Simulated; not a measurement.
# Fe8N: a trial structure relaxed, part 3 of 3

Where does Fe8N go from the start given, structure listed in a database for this formula (I4/mmm, No. 139)?

DFT PBE, scalar-relativistic, plane waves, PAW.

## 4. The relaxation

Contents of input.yaml:

```yaml
crystal:
  lattice:
    - [-2.8337055224, 2.8337055224, 3.1024877951]
    - [2.8337055224, -2.8337055224, 3.1024877951]
    - [2.8337055224, 2.8337055224, -3.1024877951]
  atoms:
    - { symbol: Fe, position: [0.25, 0.75, 0.5], spin: 2.48 }
    - { symbol: Fe, position: [0.2930145845, 0.2930145845, 0.0], spin: 2.48 }
    - { symbol: Fe, position: [0.7069854155, 0.7069854155, 0.0], spin: 2.48 }
    - { symbol: Fe, position: [0.2431661404, 0.2431661404, 0.4863322807], spin: 2.48 }
    - { symbol: Fe, position: [0.2431661404, 0.7568338596, 0.0], spin: 2.48 }
    - { symbol: Fe, position: [0.7568338596, 0.2431661404, 0.0], spin: 2.48 }
    - { symbol: Fe, position: [0.7568338596, 0.7568338596, 0.5136677193], spin: 2.48 }
    - { symbol: Fe, position: [0.75, 0.25, 0.5], spin: 2.48 }
    - { symbol: "N", position: [0.0, 0.0, 0.0] }
basis:
  ecutwfc: 420
kpoints:
  mp_grid: { grid: [10, 10, 10] }
hamiltonian:
  xc: pbe
scf:
  occupations: { method: gaussian, width: 0.1 }
output:
  forces: true
  stress: true
  eigenvalues: true
  populations: true
magnetization:
  spin_polarized: true
relax:
  adjacent_minimum: "off"
  f_tol: 0.01
  max_steps: 80
  cell: { stress_tol: 0.05 }
```

The run is started by

```sh
$ dft run input.yaml --threads 1 --pin off --max-ram 2560MiB --backend cpu --events-out ev --progress --plain --runs-dir out
```

Standard output:

```text
Warning: RAYON_NUM_THREADS=1 ignored (pool sized by the plan → 1); use --threads N
Engine: dft, aarch64-unknown-linux-gnu
Pseudopotentials: kind: paw
Pseudopotential: Fe, paw, valence charge 16, recommended cutoff 420 eV (normal), Fe.paw
Pseudopotential: N, paw, valence charge 5, recommended cutoff 420 eV (normal), N.paw
Functional definition: PBE
  parameter kappa = 0.804
  parameter beta = 0.06672455060314922
  exchange = pbe_x(kappa = kappa, mu = beta*pi^2/3)
  correlation = pbe_c(beta = beta)
Crystal: 9 atoms, lattice volume = 99.651 Å³
Basis set: ecut = 420 eV, 1955 PW (Γ), exchange–correlation on 72×72×72 points (8 copies of the dense FFT grid, shifted against one another)
Bands: 92, of which v1, the nominal top of the filled ones, is band 67 counted from 1 (66 counted from 0)
Symmetry: 16 space group operations
Space group: I4/mmm (ITA 139), of the structure as read, at distance tolerance 4.6e-5 Å
Magnetic group: BNS 139.531 (UNI 1191), of the structure as read, at distance tolerance 4.6e-5 Å
k-points: 102 of 1000
Non-local potential: Fe, projectors of the file, l = 0: 3, l = 1: 2, l = 2: 3, l = 3: 1
Non-local potential: N, projectors of the file, l = 0: 2, l = 1: 2, l = 2: 1
PAW form: soft (Blöchl's): semilocal exchange-correlation on the pseudo side does not see the compensation charge
PAW one-centre angular grid: Fe, 590 points (default); XC on 64 Gauss nodes
PAW one-centre angular grid: N, 110 points (default); XC on 64 Gauss nodes
Initial density: superposition of atomic densities (chi_scale 0.1, normalization cell, long waves kept (reshape's long-wave potential 0.04 eV rms))
Starting moments: Σ|m| = 19.84 μB on 8 of 9 sites
Initial wavefunctions: pseudopotential atomic-orbital guess
Functional: x = pbe(κ = 0.804, μ = 0.2195149727645171), c = pbe(β = 0.06672455060314922)
SCF iter   1: F=—  HF=-36224.993359 eV  |F-HF|=—  |Δ(HF+E_count)|=         —  Δρ=6.67e-2 (↑3.89e-2 ↓6.67e-2)  dr2=7.33e0  dr2_m=1.04e0  M=18.869 μB ∫|m|=19.258 μB  β_m=0.30  ethr=3.10e-3  ⟨swp⟩=5.0  Hψ=55732  notcnv=0  defer=704
Mixer restart at iter 1: flushing history
preconditioner: auto → Kerker (q_TF=auto, 2.863 Å⁻¹)  [metal: Δε(μ)=0.001 eV  Ē_g=7.759 eV  σ=0.100 eV  W_gap=0.01  n_scr=42 (ndim 8)  ℏωp=30.9 eV  f_vac=0.000  D(μ)=7.20/eV (n_scr^D=78)]
spin=Collinear: Kerker preconditioning applied to the charge; magnetization (m = ρ↑ − ρ↓) channel mixes plain (no charge-response kernel on spin).
SCF iter   2: F=—  HF=-36224.333591 eV  |F-HF|=—  |Δ(HF+E_count)|=   6.60e-1  Δρ=4.07e-2 (↑2.80e-2 ↓4.07e-2)  dr2=2.61e0  dr2_m=7.76e-1  M=19.030 μB ∫|m|=19.536 μB  β_m=0.48  ethr=3.10e-3  ⟨swp⟩=2.1  Hψ=25368  notcnv=0  defer=2000
SCF iter   3: F=—  HF=-36227.149811 eV  |F-HF|=—  |Δ(HF+E_count)|=    2.82e0  Δρ=1.78e-2 (↑1.78e-2 ↓1.63e-2)  dr2=6.70e-1  dr2_m=2.03e-1  M=19.049 μB ∫|m|=19.774 μB  β_m=0.62  ethr=1.96e-3  ⟨swp⟩=2.2  Hψ=23660  notcnv=0  defer=1999
SCF iter   4: F=—  HF=-36228.118991 eV  |F-HF|=—  |Δ(HF+E_count)|=   9.69e-1  Δρ=1.18e-2 (↑7.87e-3 ↓1.18e-2)  dr2=3.22e-1  dr2_m=2.98e-2  M=19.026 μB ∫|m|=19.938 μB  β_m=0.81  ethr=5.04e-4  ⟨swp⟩=2.2  Hψ=29616  notcnv=0  defer=2032
SCF iter   5: F=—  HF=-36228.148938 eV  |F-HF|=—  |Δ(HF+E_count)|=   2.99e-2  Δρ=9.86e-3 (↑9.86e-3 ↓2.96e-3)  dr2=8.05e-2  dr2_m=1.84e-2  M=19.012 μB ∫|m|=19.947 μB  β_m=0.72  ethr=2.42e-4  ⟨swp⟩=2.1  Hψ=31281  notcnv=0  defer=2032
SCF iter   6: F=—  HF=-36228.122750 eV  |F-HF|=—  |Δ(HF+E_count)|=         —  Δρ=5.43e-3 (↑5.43e-3 ↓3.28e-3)  dr2=3.20e-2  dr2_m=8.28e-3  M=18.942 μB ∫|m|=19.879 μB  β_m=0.72  ethr=6.06e-5  ⟨swp⟩=2.0  Hψ=34899  notcnv=0  defer=2053
Mixer restart at iter 6: flushing history
SCF iter   7: F=—  HF=-36228.127503 eV  |F-HF|=—  |Δ(HF+E_count)|=   4.75e-3  Δρ=2.24e-3 (↑2.24e-3 ↓1.23e-3)  dr2=5.46e-3  dr2_m=4.93e-4  M=18.982 μB ∫|m|=19.917 μB  β_m=0.69  ethr=2.41e-5  ⟨swp⟩=2.0  Hψ=32739  notcnv=0  defer=2054
SCF iter   8: F=—  HF=-36228.126552 eV  |F-HF|=—  |Δ(HF+E_count)|=   9.51e-4  Δρ=1.32e-3 (↑1.32e-3 ↓7.08e-4)  dr2=2.74e-3  dr2_m=1.38e-4  M=18.970 μB ∫|m|=19.899 μB  β_m=0.67  ethr=4.11e-6  ⟨swp⟩=2.0  Hψ=34433  notcnv=0  defer=2050
SCF iter   9: F=—  HF=-36228.126260 eV  |F-HF|=—  |Δ(HF+E_count)|=   2.92e-4  Δρ=4.87e-4 (↑3.49e-4 ↓4.87e-4)  dr2=4.79e-4  dr2_m=3.45e-5  M=18.978 μB ∫|m|=19.907 μB  β_m=0.83  ethr=2.06e-6  ⟨swp⟩=2.1  Hψ=23213  notcnv=0  defer=2053
SCF iter  10: F=—  HF=-36228.126412 eV  |F-HF|=—  |Δ(HF+E_count)|=   1.52e-4  Δρ=5.24e-4 (↑5.24e-4 ↓2.75e-4)  dr2=3.29e-4  dr2_m=2.32e-5  M=18.983 μB ∫|m|=19.913 μB  β_m=0.66  ethr=3.60e-7  ⟨swp⟩=2.0  Hψ=32239  notcnv=0  defer=2054
SCF iter  11: F=—  HF=-36228.126308 eV  |F-HF|=—  |Δ(HF+E_count)|=   1.04e-4  Δρ=8.92e-5 (↑7.41e-5 ↓8.92e-5)  dr2=1.32e-5  dr2_m=6.84e-7  M=18.982 μB ∫|m|=19.912 μB  β_m=0.83  ethr=2.47e-7  ⟨swp⟩=2.0  Hψ=30725  notcnv=0  defer=2053
SCF iter  12: F=—  HF=-36228.126320 eV  |F-HF|=—  |Δ(HF+E_count)|=   1.11e-5  Δρ=4.13e-5 (↑1.95e-5 ↓4.13e-5)  dr2=2.84e-6  dr2_m=1.56e-7  M=18.983 μB ∫|m|=19.912 μB  β_m=0.85  ethr=9.96e-9  ⟨swp⟩=2.0  Hψ=28966  notcnv=0  defer=2053
SCF iter  13: F=—  HF=-36228.126320 eV  |F-HF|=—  |Δ(HF+E_count)|=   9.86e-8  Δρ=3.84e-5 (↑3.84e-5 ↓3.17e-5)  dr2=3.42e-6  dr2_m=5.35e-8  M=18.983 μB ∫|m|=19.912 μB  β_m=0.85  ethr=2.13e-9  ⟨swp⟩=2.0  Hψ=30195  notcnv=0  defer=2053
SCF iter  14: F=—  HF=-36228.126319 eV  |F-HF|=—  |Δ(HF+E_count)|=   3.43e-7  Δρ=9.16e-6 (↑7.28e-6 ↓9.16e-6)  dr2=1.77e-7  dr2_m=8.02e-9  M=18.983 μB ∫|m|=19.912 μB  β_m=0.92  ethr=2.13e-9  ⟨swp⟩=2.1  Hψ=24599  notcnv=0  defer=2053
SCF iter  15: F=—  HF=-36228.126319 eV  |F-HF|=—  |Δ(HF+E_count)|=   4.58e-9  Δρ=1.72e-6 (↑1.72e-6 ↓1.67e-6)  dr2=8.79e-9  dr2_m=8.69e-10  M=18.983 μB ∫|m|=19.912 μB  β_m=0.87  ethr=1.33e-10  ⟨swp⟩=2.2  Hψ=24801  notcnv=0  defer=2053
SCF iter  16: F=-36228.126319 eV  HF=-36228.126319 eV  |F-HF|=2.16e-8  |Δ(HF+E_count)|=   1.22e-9  Δρ=3.38e-6 (↑1.78e-6 ↓3.38e-6)  dr2=2.34e-8  dr2_m=1.14e-9  M=18.983 μB ∫|m|=19.912 μB  ethr=6.61e-12  ⟨swp⟩=7.5  Hψ=72000  notcnv=0
SCF 1 converged in 16 iterations: F = -36228.126319 eV  dr2 = 2.34e-8
relax step   1: F+E_penalty+E_count = -36228.12631930 eV  Δ(F+E_penalty+E_count) = +0.000e0 eV  max|allowed force component| = 8.359e-2 eV/Å  Δτ_max = 0.0000 Å  P = +1.011 GPa  Ω = 99.651 Å³  (16 SCF iters, dr2 threshold 1.00e-7 eV, accepted)
[... 20 lines left out ...]
relax step   2: F+E_penalty+E_count = -36228.12767134 eV  Δ(F+E_penalty+E_count) = -1.352e-3 eV  max|allowed force component| = 6.608e-2 eV/Å  Δτ_max = 0.0018 Å  P = +0.449 GPa  Ω = 99.959 Å³  energy of the carried Pulay correction = -3.845e-4 eV  (10 SCF iters, dr2 threshold 9.00e-7 eV, accepted)
[... 16 lines left out ...]
relax step   3: F+E_penalty+E_count = -36228.12796352 eV  Δ(F+E_penalty+E_count) = -2.922e-4 eV  max|allowed force component| = 1.436e-2 eV/Å  Δτ_max = 0.0031 Å  P = -0.018 GPa  Ω = 100.211 Å³  energy of the carried Pulay correction = -6.972e-4 eV  (10 SCF iters, dr2 threshold 8.33e-7 eV, accepted)
[... 15 lines left out ...]
relax step   4: F+E_penalty+E_count = -36228.12799711 eV  Δ(F+E_penalty+E_count) = -3.360e-5 eV  max|allowed force component| = 1.006e-2 eV/Å  Δτ_max = 0.0012 Å  P = +0.039 GPa  Ω = 100.182 Å³  energy of the carried Pulay correction = -6.613e-4 eV  (9 SCF iters, dr2 threshold 1.29e-8 eV, rejected (line search))
[... 18 lines left out ...]
relax step   5: F+E_penalty+E_count = -36228.12799207 eV  Δ(F+E_penalty+E_count) = -2.855e-5 eV  max|allowed force component| = 3.123e-3 eV/Å  Δτ_max = 0.0006 Å  P = -0.006 GPa  Ω = 100.202 Å³  energy of the carried Pulay correction = -6.870e-4 eV  (13 SCF iters, accepted)
[... 15 lines left out ...]
relax step   6: F+E_penalty+E_count = -36228.12863012 eV  Δ(F+E_penalty+E_count) = -6.381e-4 eV  max|allowed force component| = 2.997e-3 eV/Å  Δτ_max = 0.0000 Å  P = -0.000 GPa  Ω = 100.202 Å³  stress off target by 4.14e-2 GPa  SCF on the basis re-selected at this cell (its energy is not comparable with the rows above)  (10 SCF iters)
basis re-selected at this cell: Δ(F+E_penalty+E_count) = -6.381e-4 eV, ΔP = +0.006 GPa vs the last step (what re-selecting the basis moved, of the pressure what is left beyond the Pulay correction that the steps carried, after the strain that the cell walked since its last selection, with what the two solves' SCF thresholds leave and, on support functions, any second-order correction that the steps lacked; it is no measure of the basis error at this ecutwfc). This SCF's stress stands 4.14e-2 GPa from its target on what of the cell is left free (relax.cell.stress_tol is 5.00e-2 GPa) and its largest allowed force component is 3.00e-3 eV/Å (relax.f_tol is 1.00e-2 eV/Å): within both
SCF converged after 10 iterations
Magnetization: 19.0658 μB (76.0329 up, 56.9671 down)
Absolute magnetization: 20.0068 μB (∫|ρ↑−ρ↓|, with the PAW one-centre terms)
Spin contamination: 0.3071 ħ² per cell (⟨S²⟩ above its minimum at these occupations)
Per-site moments (μB) at R_I (Å): [(2.8403947886338465, 1.0474278438532232), (1.9693867024751952, 0.7528425142091798), (1.9693867024751934, 0.7528425142091792), (2.2014423236975937, 0.8042153149921819), (2.201442323697593, 0.804215314992182), (2.201442323697593, 0.804215314992182), (2.201442323697595, 0.8042153149921821), (2.8403947886338465, 1.0474278438532232), (-0.04770255050135894, 0.7528425142091792)]
Free energy (F): -36228.128630 eV
Harris-Foulkes:  -36228.128630 eV  (|F-HF|=4.37e-11)
Internal energy: -36228.100129 eV  (E = F + TS)
E sigma→0 (E₀):  -36228.114380 eV
Entropy (-TS):   -0.028501 eV (-3.167 meV/atom)
Fermi energy:    17.739914 eV
--- Per-component energies (eV) ---
  E_band       = -1794.125694
  E_kinetic    = 2926.159706
  E_local      = -17306.943409  (includes V_loc(G=0)·N_el)
  E_nonlocal   = 1802.926061
  E_hartree    = 7241.871493
  E_xc         = -1000.160056
  E_vxc        = -1286.862109  (∫ρ·V_xc dr)
  E_paw        = -11060.748733  (= ΣΔE_a)
  E_vpaw       = -2413.155840  (= ΣTr[D̂ρ^β])
  E_aug_tail   = 0.006915  (compensation charges beyond the density's cutoff)
  E_ewald      = -18831.212107
  E_smearing   = -0.028501  (= −TS)
  E_closure    = -0.000000  (closes the sum)
  Σ components = -36228.128630   (vs F -36228.128630, Δ=0.00e0)
--- Forces (eV/Å), atoms counted from 1 ---
  atom   1  Fe    -0.00000000    -0.00000000     0.00000000
  atom   2  Fe    -0.00000000    -0.00000000     0.00299722
  atom   3  Fe     0.00000000    -0.00000000    -0.00299722
  atom   4  Fe    -0.00139346    -0.00139346     0.00000000
  atom   5  Fe     0.00139346    -0.00139346    -0.00000000
  atom   6  Fe    -0.00139346     0.00139346     0.00000000
  atom   7  Fe     0.00139346     0.00139346    -0.00000000
  atom   8  Fe     0.00000000     0.00000000    -0.00000000
  atom   9  N      0.00000000     0.00000000     0.00000000
  max |Σ_I F_I| component: 1.37e-17 eV/Å
--- Stress (GPa, compression-positive) ---
       -0.020952      -0.000000      -0.000000
       -0.000000      -0.020952       0.000000
       -0.000000       0.000000       0.041439
  P = ⅓ Tr σ = -0.0002 GPa (-0.002 kbar)
--- Band table (eV; the first three rows and the last of 204) ---
  k-point 0 ↑: bands = ["-70.7670", "-70.7598", "-70.6396", "-70.6141", "-70.5625", "-70.5625", "-70.5581", "-70.5487", "-37.0208", "-36.8830", "-36.8830", "-36.8732", "-36.8732", "-36.8612", "-36.8572", "-36.7886", "-36.7886", "-36.7807", "-36.6883", "-36.6620", "-36.6378", "-36.6378", "-36.5624", "-36.5215", "-36.5026", "-36.4979", "-36.4979", "-36.4969", "-36.4946", "-36.4946", "-36.4635", "-36.4635", "0.9004", "10.2301", "10.2460", "10.2460", "10.4670", "12.8830", "12.9087", "12.9134", "12.9293", "13.5117", "13.7270", "13.7270", "13.8490", "13.8490", "14.2855", "14.4094", "14.4469", "14.9913", "14.9913", "15.3176", "15.4747", "15.4747", "15.9032", "15.9151", "16.0169", "16.0944", "16.0944", "16.2934", "16.3551", "16.4147", "16.4147", "16.4448", "16.4597", "16.4979", "16.5320", "16.7632", "16.7632", "17.2399", "17.3184", "17.3184", "17.4583", "17.4795", "17.4795", "17.5506", "17.7024", "18.0359", "18.0359", "19.0306", "20.7094", "20.7094", "22.7064", "23.5006", "24.2511", "24.5509", "24.5509", "24.9771", "27.3073", "27.5348", "29.7598", "29.7598"]
[... 3 lines left out ...]
--- Relaxed structure (5 steps of the walk, 4 accepted, 1 SCFs on fresh bases) ---
  F+E_penalty+E_count = -36228.12863012 eV   max|allowed force component| = 2.997e-3 eV/Å   (the final SCF, on the basis selected at the relaxed cell)
  cell:  # Å, volume = 100.2025 Å³
    - [-2.840397930050294, 2.840397930050294, 3.104989197311897]
    - [2.840397930050294, -2.840397930050294, 3.104989197311897]
    - [2.840397930050294, 2.840397930050294, -3.104989197311897]
  atoms:
    - { symbol: Fe, position: [0.24999999999999997, 0.75, 0.4999999999999999] }
    - { symbol: Fe, position: [0.29389357671505845, 0.29389357671505845, -4.782616630040797e-21] }
    - { symbol: Fe, position: [0.7061064232849417, 0.7061064232849417, -4.782616630040773e-21] }
    - { symbol: Fe, position: [0.24267453460776525, 0.24267453460776525, 0.48534906921553045] }
    - { symbol: Fe, position: [0.24267453460776528, 0.7573254653922348, 0.0] }
    - { symbol: Fe, position: [0.7573254653922348, 0.24267453460776528, 0.0] }
    - { symbol: Fe, position: [0.7573254653922348, 0.7573254653922348, 0.5146509307844694] }
    - { symbol: Fe, position: [0.75, 0.24999999999999997, 0.4999999999999999] }
    - { symbol: N, position: [1.8514862556347777e-20, 2.3297479186388637e-20, -4.782616630040823e-21] }
--- Löwdin populations: 9 sites ---
  site symbol       q [e]    m [muB]
     0     Fe     15.6755     2.8812
     1     Fe     15.7047     2.1853
     2     Fe     15.7047     2.1853
     3     Fe     15.6964     2.3659
     4     Fe     15.6964     2.3659
     5     Fe     15.6964     2.3659
     6     Fe     15.6964     2.3659
     7     Fe     15.6755     2.8812
     8      N      5.7303    -0.0356
  spilling = 0.012961 (of n_electrons = 133.000000)
```

Run time: 22 min. Hardware: 1 thread of Arm Neoverse V1, shared host; peak memory 1.4 GiB.

Relaxation path:

```csv
step,energy from step 1 (eV/cell),largest force component (eV/Å),pressure (GPa),volume (Å³)
1,0.0000,0.0836,1.01,99.65
2,-0.0014,0.0661,0.45,99.96
3,-0.0016,0.0144,-0.02,100.21
4,-0.0017,0.0101,0.04,100.18
5,-0.0017,0.0031,-0.01,100.20
6,-0.0023,0.0030,0.00,100.20
```

Step 1 is the start. Step 6 repeats the geometry before it on a plane-wave basis chosen anew for that cell, so its energy need not be comparable with the rows above. Step 4 was tried and not accepted.

Lengths and angles in the start's conventional setting:

|  | before | after | change |
| --- | --- | --- | --- |
| a (Å) | 5.667 | 5.681 | +0.2 % |
| b (Å) | 5.667 | 5.681 | +0.2 % |
| c (Å) | 6.205 | 6.210 | +0.1 % |
| volume (Å³/atom) | 11.07 | 11.13 | +0.6 % |
| shortest distance (Å) | 1.818 | 1.825 | +0.4 % |
| space group (0.01 Å) | I4/mmm | I4/mmm | same |

Forces and stress were held to the start's 16 operations: a distortion of lower symmetry was not tested.

By site:

```csv
atom,moment in the atom's sphere (μB),Löwdin electrons
Fe1,2.84,15.68
Fe2,1.97,15.70
Fe3,1.97,15.70
Fe4,2.20,15.70
Fe5,2.20,15.70
Fe6,2.20,15.70
Fe7,2.20,15.70
Fe8,2.84,15.68
N9,-0.05,5.73
```

The Löwdin counts miss 1.72 of the 133 electrons, which the atomic orbitals do not span, so they are no charges.

## 5. Results

The summary covers parts 1 to 3. Changes of volume or cell count from the first structure of part 1.

Formation energies count from the elements, computed with the same settings in runs not shown here.

| quantity | value |
| --- | --- |
| cell (conventional) | a = 5.681 Å, b = 5.681 Å, c = 6.210 Å, α = 90.00°, β = 90.00°, γ = 90.00° |
| space group | I4/mmm (No. 139) |
| volume | 11.13 Å³/atom |
| gap on the mesh | none (metal) |
| formation energy from the elements | -0.025 eV/atom |
| largest moment | 2.84 μB |

The space group stayed I4/mmm, and from the first guess the volume went from 11.20 to 11.13 Å³/atom. With -0.02 eV/atom it lies under the elements, which doesn't yet make it stable against other compounds of them.
